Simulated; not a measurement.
**InSb: a In vacancy**

Aim: put a In vacancy into a supercell of InSb (I-4m2 host), relax it, and see where its spin, its levels and any extra charge sit.

Program: an electronic-structure code. Level of theory: DFT PBE, scalar-relativistic, plane waves, PAW. These are calculated values, not measurements.

### 1 The system as given

The structure is tetragonal, space group I-4m2 (No. 119). The conventional cell has a = 5.889 Å, b = 5.889 Å, c = 3.273 Å, α = 90.00°, β = 90.00°, γ = 90.00°. In (site symmetry -4m2) has 4 Sb at 3.06 Å and 2 In at 3.27 Å in its first shell of neighbours. Sb (site symmetry -4m2) is surrounded by 4 In at 3.06 Å and 2 Sb at 3.27 Å.

As a file:

```
CELL_PARAMETERS angstrom
11.77896 0.00000 0.00000
0.00000 11.77896 0.00000
0.00000 0.00000 13.09102
ATOMIC_POSITIONS crystal
In 0.25000 0.00000 0.06250
In 0.75000 0.00000 0.06250
In 0.00000 0.25000 0.18750
In 0.25000 0.50000 0.06250
In 0.25000 0.00000 0.31250
In 0.50000 0.25000 0.18750
In 0.75000 0.50000 0.06250
In 0.75000 0.00000 0.31250
In 0.00000 0.75000 0.18750
In 0.00000 0.25000 0.43750
In 0.25000 0.50000 0.31250
In 0.50000 0.75000 0.18750
In 0.25000 0.00000 0.56250
In 0.50000 0.25000 0.43750
In 0.75000 0.50000 0.31250
In 0.75000 0.00000 0.56250
In 0.00000 0.75000 0.43750
In 0.00000 0.25000 0.68750
In 0.25000 0.50000 0.56250
In 0.50000 0.75000 0.43750
In 0.25000 0.00000 0.81250
In 0.50000 0.25000 0.68750
In 0.75000 0.50000 0.56250
In 0.75000 0.00000 0.81250
In 0.00000 0.75000 0.68750
In 0.00000 0.25000 0.93750
In 0.25000 0.50000 0.81250
In 0.50000 0.75000 0.68750
In 0.50000 0.25000 0.93750
In 0.75000 0.50000 0.81250
In 0.00000 0.75000 0.93750
In 0.50000 0.75000 0.93750
Sb 0.00000 0.00000 0.00000
Sb 0.50000 0.00000 0.00000
Sb 0.00000 0.50000 0.00000
Sb 0.00000 0.00000 0.25000
Sb 0.25000 0.25000 0.12500
Sb 0.50000 0.50000 0.00000
Sb 0.50000 0.00000 0.25000
Sb 0.75000 0.25000 0.12500
Sb 0.00000 0.50000 0.25000
Sb 0.25000 0.75000 0.12500
Sb 0.00000 0.00000 0.50000
Sb 0.25000 0.25000 0.37500
Sb 0.50000 0.50000 0.25000
Sb 0.75000 0.75000 0.12500
Sb 0.50000 0.00000 0.50000
Sb 0.75000 0.25000 0.37500
Sb 0.00000 0.50000 0.50000
Sb 0.25000 0.75000 0.37500
Sb 0.00000 0.00000 0.75000
Sb 0.25000 0.25000 0.62500
Sb 0.50000 0.50000 0.50000
Sb 0.75000 0.75000 0.37500
Sb 0.50000 0.00000 0.75000
Sb 0.75000 0.25000 0.62500
Sb 0.00000 0.50000 0.75000
Sb 0.25000 0.75000 0.62500
Sb 0.25000 0.25000 0.87500
Sb 0.50000 0.50000 0.75000
Sb 0.75000 0.75000 0.62500
Sb 0.75000 0.25000 0.87500
Sb 0.25000 0.75000 0.87500
Sb 0.75000 0.75000 0.87500
```

The runs take a perfect supercell of 64 atoms; the defect goes to fractional position (0.250, 0.000, 0.062).

### 2 The perfect supercell

input.yaml

```yaml
crystal:
  lattice:
    - [11.77896, 0.0, 0.0]
    - [0.0, 11.77896, 0.0]
    - [0.0, 0.0, 13.091016]
  atoms:
    - { symbol: In, position: [0.25, 0.0, 0.0625] }
    - { symbol: In, position: [0.75, 0.0, 0.0625] }
    - { symbol: In, position: [0.0, 0.25, 0.1875] }
    - { symbol: In, position: [0.25, 0.5, 0.0625] }
    - { symbol: In, position: [0.25, 0.0, 0.3125] }
    - { symbol: In, position: [0.5, 0.25, 0.1875] }
    - { symbol: In, position: [0.75, 0.5, 0.0625] }
    - { symbol: In, position: [0.75, 0.0, 0.3125] }
    - { symbol: In, position: [0.0, 0.75, 0.1875] }
    - { symbol: In, position: [0.0, 0.25, 0.4375] }
    - { symbol: In, position: [0.25, 0.5, 0.3125] }
    - { symbol: In, position: [0.5, 0.75, 0.1875] }
    - { symbol: In, position: [0.25, 0.0, 0.5625] }
    - { symbol: In, position: [0.5, 0.25, 0.4375] }
    - { symbol: In, position: [0.75, 0.5, 0.3125] }
    - { symbol: In, position: [0.75, 0.0, 0.5625] }
    - { symbol: In, position: [0.0, 0.75, 0.4375] }
    - { symbol: In, position: [0.0, 0.25, 0.6875] }
    - { symbol: In, position: [0.25, 0.5, 0.5625] }
    - { symbol: In, position: [0.5, 0.75, 0.4375] }
    - { symbol: In, position: [0.25, 0.0, 0.8125] }
    - { symbol: In, position: [0.5, 0.25, 0.6875] }
    - { symbol: In, position: [0.75, 0.5, 0.5625] }
    - { symbol: In, position: [0.75, 0.0, 0.8125] }
    - { symbol: In, position: [0.0, 0.75, 0.6875] }
    - { symbol: In, position: [0.0, 0.25, 0.9375] }
    - { symbol: In, position: [0.25, 0.5, 0.8125] }
    - { symbol: In, position: [0.5, 0.75, 0.6875] }
    - { symbol: In, position: [0.5, 0.25, 0.9375] }
    - { symbol: In, position: [0.75, 0.5, 0.8125] }
    - { symbol: In, position: [0.0, 0.75, 0.9375] }
    - { symbol: In, position: [0.5, 0.75, 0.9375] }
    - { symbol: Sb, position: [0.0, 0.0, 0.0] }
    - { symbol: Sb, position: [0.5, 0.0, 0.0] }
    - { symbol: Sb, position: [0.0, 0.5, 0.0] }
    - { symbol: Sb, position: [0.0, 0.0, 0.25] }
    - { symbol: Sb, position: [0.25, 0.25, 0.125] }
    - { symbol: Sb, position: [0.5, 0.5, 0.0] }
    - { symbol: Sb, position: [0.5, 0.0, 0.25] }
    - { symbol: Sb, position: [0.75, 0.25, 0.125] }
    - { symbol: Sb, position: [0.0, 0.5, 0.25] }
    - { symbol: Sb, position: [0.25, 0.75, 0.125] }
    - { symbol: Sb, position: [0.0, 0.0, 0.5] }
    - { symbol: Sb, position: [0.25, 0.25, 0.375] }
    - { symbol: Sb, position: [0.5, 0.5, 0.25] }
    - { symbol: Sb, position: [0.75, 0.75, 0.125] }
    - { symbol: Sb, position: [0.5, 0.0, 0.5] }
    - { symbol: Sb, position: [0.75, 0.25, 0.375] }
    - { symbol: Sb, position: [0.0, 0.5, 0.5] }
    - { symbol: Sb, position: [0.25, 0.75, 0.375] }
    - { symbol: Sb, position: [0.0, 0.0, 0.75] }
    - { symbol: Sb, position: [0.25, 0.25, 0.625] }
    - { symbol: Sb, position: [0.5, 0.5, 0.5] }
    - { symbol: Sb, position: [0.75, 0.75, 0.375] }
    - { symbol: Sb, position: [0.5, 0.0, 0.75] }
    - { symbol: Sb, position: [0.75, 0.25, 0.625] }
    - { symbol: Sb, position: [0.0, 0.5, 0.75] }
    - { symbol: Sb, position: [0.25, 0.75, 0.625] }
    - { symbol: Sb, position: [0.25, 0.25, 0.875] }
    - { symbol: Sb, position: [0.5, 0.5, 0.75] }
    - { symbol: Sb, position: [0.75, 0.75, 0.625] }
    - { symbol: Sb, position: [0.75, 0.25, 0.875] }
    - { symbol: Sb, position: [0.25, 0.75, 0.875] }
    - { symbol: Sb, position: [0.75, 0.75, 0.875] }
basis:
  ecutwfc: 420
  fft_grid_basis: typed
kpoints:
  mp_grid: { grid: [1, 1, 1] }
hamiltonian:
  xc: pbe
  pseudopotentials: { kind: paw }
scf:
  occupations: { method: gaussian, width: 0.05 }
output:
  forces: true
  stress: false
  eigenvalues: true
  bader: false
  write_density: true
  volumetric_format: npy
```

Run with:

```bash
dft run input.yaml --threads 8 --pin off --max-ram 16384MiB --backend cpu --events-out ev --progress --plain --runs-dir out
```

Log (excerpt; [...] marks lines left out):

```text
Warning: RAYON_NUM_THREADS=8 ignored (pool sized by the plan → 8); use --threads N
[...]
Pseudopotentials: kind: paw
Pseudopotential: In, paw, valence charge 13, recommended cutoff 420 eV (normal), In.paw
Pseudopotential: Sb, paw, valence charge 15, recommended cutoff 420 eV (normal), Sb.paw
Functional definition: PBE
[...]
Crystal: 64 atoms, lattice volume = 1816.299 Å³
Basis set: ecut = 420 eV, 35507 PW (Γ), exchange–correlation on 160×160×180 points (8 copies of the dense FFT grid, shifted against one another)
Bands: 538, of which v1, the nominal top of the filled ones, is band 448 counted from 1 (447 counted from 0)
Symmetry: 256 space group operations
[...]
SCF converged after 7 iterations
Free energy (F): -386638.866225 eV
[...]
E sigma→0 (E₀):  -386638.793428 eV
Entropy (-TS):   -0.145594 eV (-2.275 meV/atom)
Fermi energy:    9.530786 eV
[...]
--- Forces (eV/Å), atoms counted from 1 ---
  atom   1  In    -0.00000000    -0.00000000     0.00000000
  atom   2  In    -0.00000000    -0.00000000    -0.00000000
  atom   3  In    -0.00000000    -0.00000000    -0.00000000
  atom   4  In    -0.00000000    -0.00000000     0.00000000
  atom   5  In    -0.00000000    -0.00000000     0.00000000
  atom   6  In    -0.00000000     0.00000000     0.00000000
  atom   7  In    -0.00000000    -0.00000000    -0.00000000
  atom   8  In    -0.00000000    -0.00000000    -0.00000000
[...]
--- Band table (eV) ---
[...]
```

Run time: 16 s. Hardware: 8 threads of AMD EPYC 7R43 (Zen 3), shared host; peak memory 2.7 GiB.

### 3 Relaxing the defect cell


input.yaml, as its differences from that of step 2:

```diff
@@ -6,3 +6,2 @@
   atoms:
-    - { symbol: In, position: [0.25, 0.0, 0.0625] }
     - { symbol: In, position: [0.75, 0.0, 0.0625] }
@@ -38,7 +37,7 @@
     - { symbol: In, position: [0.5, 0.75, 0.9375] }
-    - { symbol: Sb, position: [0.0, 0.0, 0.0] }
-    - { symbol: Sb, position: [0.5, 0.0, 0.0] }
+    - { symbol: Sb, position: [0.0002657259, 0.0009017313, -0.0061295563], spin: 0.5 }
+    - { symbol: Sb, position: [0.4994604532, 0.0009988357, -0.0043231075], spin: 0.5 }
     - { symbol: Sb, position: [0.0, 0.5, 0.0] }
     - { symbol: Sb, position: [0.0, 0.0, 0.25] }
-    - { symbol: Sb, position: [0.25, 0.25, 0.125] }
+    - { symbol: Sb, position: [0.2531814695, 0.2464212154, 0.1261174798], spin: 0.5 }
     - { symbol: Sb, position: [0.5, 0.5, 0.0] }
@@ -47,3 +46,3 @@
     - { symbol: Sb, position: [0.0, 0.5, 0.25] }
-    - { symbol: Sb, position: [0.25, 0.75, 0.125] }
+    - { symbol: Sb, position: [0.2508218441, 0.7492739258, 0.1230740396], spin: 0.5 }
     - { symbol: Sb, position: [0.0, 0.0, 0.5] }
@@ -70,2 +69,4 @@
     - { symbol: Sb, position: [0.75, 0.75, 0.875] }
+magnetization:
+  spin_polarized: true
 basis:
@@ -83,5 +84,10 @@
   stress: false
-  eigenvalues: true
+  eigenvalues: false
   bader: false
-  write_density: true
+  write_density: false
   volumetric_format: npy
+  populations: true
+relax:
+  adjacent_minimum: "off"
+  max_steps: 30
+  f_tol: 0.05
```

Run with:

```bash
dft run input.yaml --threads 8 --pin off --max-ram 16384MiB --backend cpu --events-out ev --progress --plain --runs-dir out
```

Log:

```text
settings of this run that can trade accuracy for cost: output.eigenvalues: false. Do not mix this run's numbers with those of runs without the same settings; the input reference describes each key
Warning: RAYON_NUM_THREADS=8 ignored (pool sized by the plan → 8); use --threads N
Engine: dft, x86_64-unknown-linux-gnu
[... 4 set-up lines as earlier in the session ...]
  parameter kappa = 0.804
  parameter beta = 0.06672455060314922
  exchange = pbe_x(kappa = kappa, mu = beta*pi^2/3)
  correlation = pbe_c(beta = beta)
Crystal: 63 atoms, lattice volume = 1816.299 Å³
Basis set: ecut = 420 eV, 35507 PW (Γ), exchange–correlation on 160×160×180 points (8 copies of the dense FFT grid, shifted against one another)
Bands: 531, of which v1, the nominal top of the filled ones, is band 442 counted from 1 (441 counted from 0)
Symmetry: 1 space group operations
Space group: P1 (ITA 1), of the structure as read, at distance tolerance 1.2e-4 Å
Magnetic group: BNS 1.1 (UNI 1), of the structure as read, at distance tolerance 1.2e-4 Å
k-points: 1
Non-local potential: In, projectors of the file, l = 0: 2, l = 1: 2, l = 2: 2, l = 3: 2
Non-local potential: Sb, projectors of the file, l = 0: 2, l = 1: 2, l = 2: 2, l = 3: 2
PAW form: soft (Blöchl's): semilocal exchange-correlation on the pseudo side does not see the compensation charge
PAW one-centre angular grid: In, 590 points (default); XC on 64 Gauss nodes
PAW one-centre angular grid: Sb, 590 points (default); XC on 64 Gauss nodes
Initial density: superposition of atomic densities (chi_scale 0.1, normalization cell)
Starting moments: Σ|m| = 2 μB on 4 of 63 sites
Initial wavefunctions: pseudopotential atomic-orbital guess
Functional: x = pbe(κ = 0.804, μ = 0.2195149727645171), c = pbe(β = 0.06672455060314922)
iter 1 solved again at ethr=6.73e-4 eV; its pass at ethr=3.10e-3 eV (dr2=5.94e0 eV) is discarded
SCF iter   1: F=—  HF=-381040.215414 eV  |F-HF|=—  |Δ(HF+E_count)|=         —  Δρ=1.01e-2 (↑1.01e-2 ↓9.74e-3)  dr2=6.00e0  dr2_m=7.51e-1  M=0.411 μB ∫|m|=0.585 μB  β_m=0.30  ethr=6.73e-4  ⟨swp⟩=3.0  Hψ=5300  notcnv=0
preconditioner: auto → Kerker (q_TF=auto, 2.419 Å⁻¹)  [metal: Δε(μ)=0.043 eV  Ē_g=12.424 eV  σ=0.050 eV  W_gap=0.40  n_scr=438 (ndim 8)  ℏωp=20.7 eV  f_vac=0.005  D(μ)=55.67/eV (n_scr^D=396)]
spin=Collinear: Kerker preconditioning applied to the charge; magnetization (m = ρ↑ − ρ↓) channel mixes plain (no charge-response kernel on spin).
SCF iter   2: F=—  HF=-381039.573578 eV  |F-HF|=—  |Δ(HF+E_count)|=   6.42e-1  Δρ=7.61e-3 (↑7.61e-3 ↓7.42e-3)  dr2=3.50e0  dr2_m=3.74e-1  M=0.448 μB ∫|m|=0.587 μB  β_m=0.30  ethr=6.73e-4  ⟨swp⟩=3.5  Hψ=1244  notcnv=0
SCF iter   3: F=—  HF=-381039.126739 eV  |F-HF|=—  |Δ(HF+E_count)|=   4.47e-1  Δρ=4.08e-3 (↑3.87e-3 ↓4.08e-3)  dr2=2.81e-1  dr2_m=1.88e-1  M=0.494 μB ∫|m|=0.604 μB  β_m=0.30  ethr=3.97e-4  ⟨swp⟩=10.5  Hψ=2003  notcnv=0  defer=1
SCF iter   4: F=—  HF=-381039.015939 eV  |F-HF|=—  |Δ(HF+E_count)|=   1.11e-1  Δρ=2.42e-3 (↑2.42e-3 ↓2.40e-3)  dr2=3.27e-2  dr2_m=9.26e-2  M=0.545 μB ∫|m|=0.645 μB  β_m=0.30  ethr=3.18e-5  ⟨swp⟩=2.0  Hψ=1678  notcnv=0  defer=47
SCF iter   5: F=—  HF=-381039.023609 eV  |F-HF|=—  |Δ(HF+E_count)|=   7.67e-3  Δρ=1.71e-3 (↑1.70e-3 ↓1.71e-3)  dr2=1.42e-2  dr2_m=4.64e-2  M=0.587 μB ∫|m|=0.675 μB  β_m=0.30  ethr=3.71e-6  ⟨swp⟩=2.0  Hψ=1094  notcnv=0  defer=47
SCF iter   6: F=—  HF=-381039.030251 eV  |F-HF|=—  |Δ(HF+E_count)|=   6.64e-3  Δρ=1.19e-3 (↑1.18e-3 ↓1.19e-3)  dr2=4.64e-3  dr2_m=2.32e-2  M=0.630 μB ∫|m|=0.709 μB  β_m=0.30  ethr=1.60e-6  ⟨swp⟩=2.0  Hψ=1065  notcnv=0  defer=47
SCF iter   7: F=—  HF=-381039.031880 eV  |F-HF|=—  |Δ(HF+E_count)|=   1.63e-3  Δρ=8.43e-4 (↑8.43e-4 ↓8.41e-4)  dr2=1.93e-3  dr2_m=1.17e-2  M=0.681 μB ∫|m|=0.752 μB  β_m=0.30  ethr=5.25e-7  ⟨swp⟩=2.0  Hψ=1092  notcnv=0  defer=47
Mixer restart at iter 7: flushing history
[... 149 lines left out ...]
    - { symbol: Sb, position: [-0.0041606436568427775, 0.500265290998998, 0.2504641003904825] }
    - { symbol: Sb, position: [0.250089110687915, 0.7290632694169824, 0.12018533618226392] }
    - { symbol: Sb, position: [0.002258884576040557, 0.00017001820095373206, 0.49817827430893663] }
    - { symbol: Sb, position: [0.25010411377382, 0.24472280833848606, 0.3748721460190829] }
    - { symbol: Sb, position: [0.5033421965987783, 0.4999774566512643, 0.25052641274412196] }
    - { symbol: Sb, position: [0.7501679022208071, 0.7467153083195831, 0.12853281931443658] }
    - { symbol: Sb, position: [0.49860566102479137, -0.00013300682355821684, 0.49832344588395966] }
    - { symbol: Sb, position: [0.7500603594946135, 0.24770099137460863, 0.37605386214693404] }
    - { symbol: Sb, position: [0.0002761995029805934, 0.5001515580076686, 0.4997243204994271] }
    - { symbol: Sb, position: [0.2500092328045066, 0.7548985635888626, 0.37524701672547983] }
    - { symbol: Sb, position: [0.0054296024954358785, 0.00023785419021842423, 0.7497151550691317] }
    - { symbol: Sb, position: [0.24998786808285234, 0.2481610806186697, 0.626631612587557] }
    - { symbol: Sb, position: [0.49910842590154486, 0.49983772355072115, 0.4996297996955913] }
    - { symbol: Sb, position: [0.7499891924921639, 0.7522122721760675, 0.375888831645654] }
    - { symbol: Sb, position: [0.49554808737829764, -3.999639670261149e-5, 0.749509796525523] }
    - { symbol: Sb, position: [0.7500074643035969, 0.2495755790967648, 0.6249321326278917] }
    - { symbol: Sb, position: [0.0020509286567117336, 0.5002863241037868, 0.7486068886983035] }
    - { symbol: Sb, position: [0.24992686752803997, 0.7518260029842768, 0.6261644548765584] }
    - { symbol: Sb, position: [0.25019347840819445, 0.24746116504727683, 0.8820691149542235] }
    - { symbol: Sb, position: [0.49740271998733426, 0.49998270743531126, 0.7486961314817482] }
    - { symbol: Sb, position: [0.7499257157405622, 0.7507273389965893, 0.6250366918703449] }
    - { symbol: Sb, position: [0.7501119698886624, 0.25391484372590895, 0.8742736404133551] }
    - { symbol: Sb, position: [0.25006058636371054, 0.7524947369215699, 0.8824487436429208] }
    - { symbol: Sb, position: [0.7500395211136508, 0.7459410166078225, 0.8740834547352739] }
--- Löwdin populations: 63 sites ---
  site symbol       q [e]    m [muB]
     0     In     13.1317    -0.0047
     1     In     13.1136     0.0083
     2     In     13.1317    -0.0048
     3     In     13.0889    -0.0090
     4     In     13.1136     0.0083
     5     In     13.1124    -0.0049
     6     In     13.0984    -0.0069
     7     In     13.1137     0.0083
     8     In     13.1124     0.0071
     9     In     13.0942    -0.0058
    10     In     13.1137     0.0082
    11     In     13.1188    -0.0064
    12     In     13.1123     0.0070
    13     In     13.1189    -0.0065
    14     In     13.1119    -0.0067
    15     In     13.1120     0.0071
    16     In     13.1122     0.0071
    17     In     13.1120    -0.0067
    18     In     13.1119     0.0071
    19     In     13.0885    -0.0090
    20     In     13.1120     0.0071
    21     In     13.1080    -0.0054
    22     In     13.0939    -0.0058
    23     In     13.1122     0.0070
    24     In     13.1133     0.0084
    25     In     13.0982    -0.0069
    26     In     13.1121     0.0070
    27     In     13.1135     0.0084
    28     In     13.1190    -0.0065
    29     In     13.1136     0.0082
    30     In     13.1138     0.0082
    31     Sb     14.8605     0.0642
    32     Sb     14.8594     0.0642
    33     Sb     14.8352     0.0769
    34     Sb     14.8768     0.0652
    35     Sb     14.8605     0.0641
    36     Sb     14.8350     0.0767
    37     Sb     14.8768     0.0652
    38     Sb     14.8348     0.0763
    39     Sb     14.8326     0.0828
    40     Sb     14.8587     0.0647
    41     Sb     14.8527     0.1104
    42     Sb     14.8460     0.0831
    43     Sb     14.8324     0.0824
    44     Sb     14.8352     0.0770
    45     Sb     14.8527     0.1103
    46     Sb     14.8470     0.0822
    47     Sb     14.8497     0.0991
    48     Sb     14.8457     0.0834
    49     Sb     14.8458     0.0827
    50     Sb     14.8526     0.1100
    51     Sb     14.8498     0.0992
    52     Sb     14.8468     0.0822
    53     Sb     14.8459     0.0830
    54     Sb     14.8498     0.0991
    55     Sb     14.8469     0.0818
    56     Sb     14.8526     0.1100
    57     Sb     14.8769     0.0647
    58     Sb     14.8470     0.0820
    59     Sb     14.8500     0.0991
    60     Sb     14.8328     0.0823
    61     Sb     14.8769     0.0654
    62     Sb     14.8326     0.0824
  spilling = 0.001551 (of n_electrons = 883.000000)
settings of this run that can trade accuracy for cost: output.eigenvalues: false. Do not mix this run's numbers with those of runs without the same settings; the input reference describes each key
```

Wall time 2 min (8 threads of AMD EPYC 7R43 (Zen 3), shared host); peak memory 4.7 GiB.

| step | energy from step 1 (eV) | largest force component (eV/Å) |
| --- | --- | --- |
| 1 | 0.000 | 0.601 |
| 2 | -0.431 | 0.191 |
| 3 | -0.502 | 0.189 |
| 4 | -0.528 | 0.078 |
| 5 | -0.536 | 0.023 |

(Part 1 of 4 ends here.)
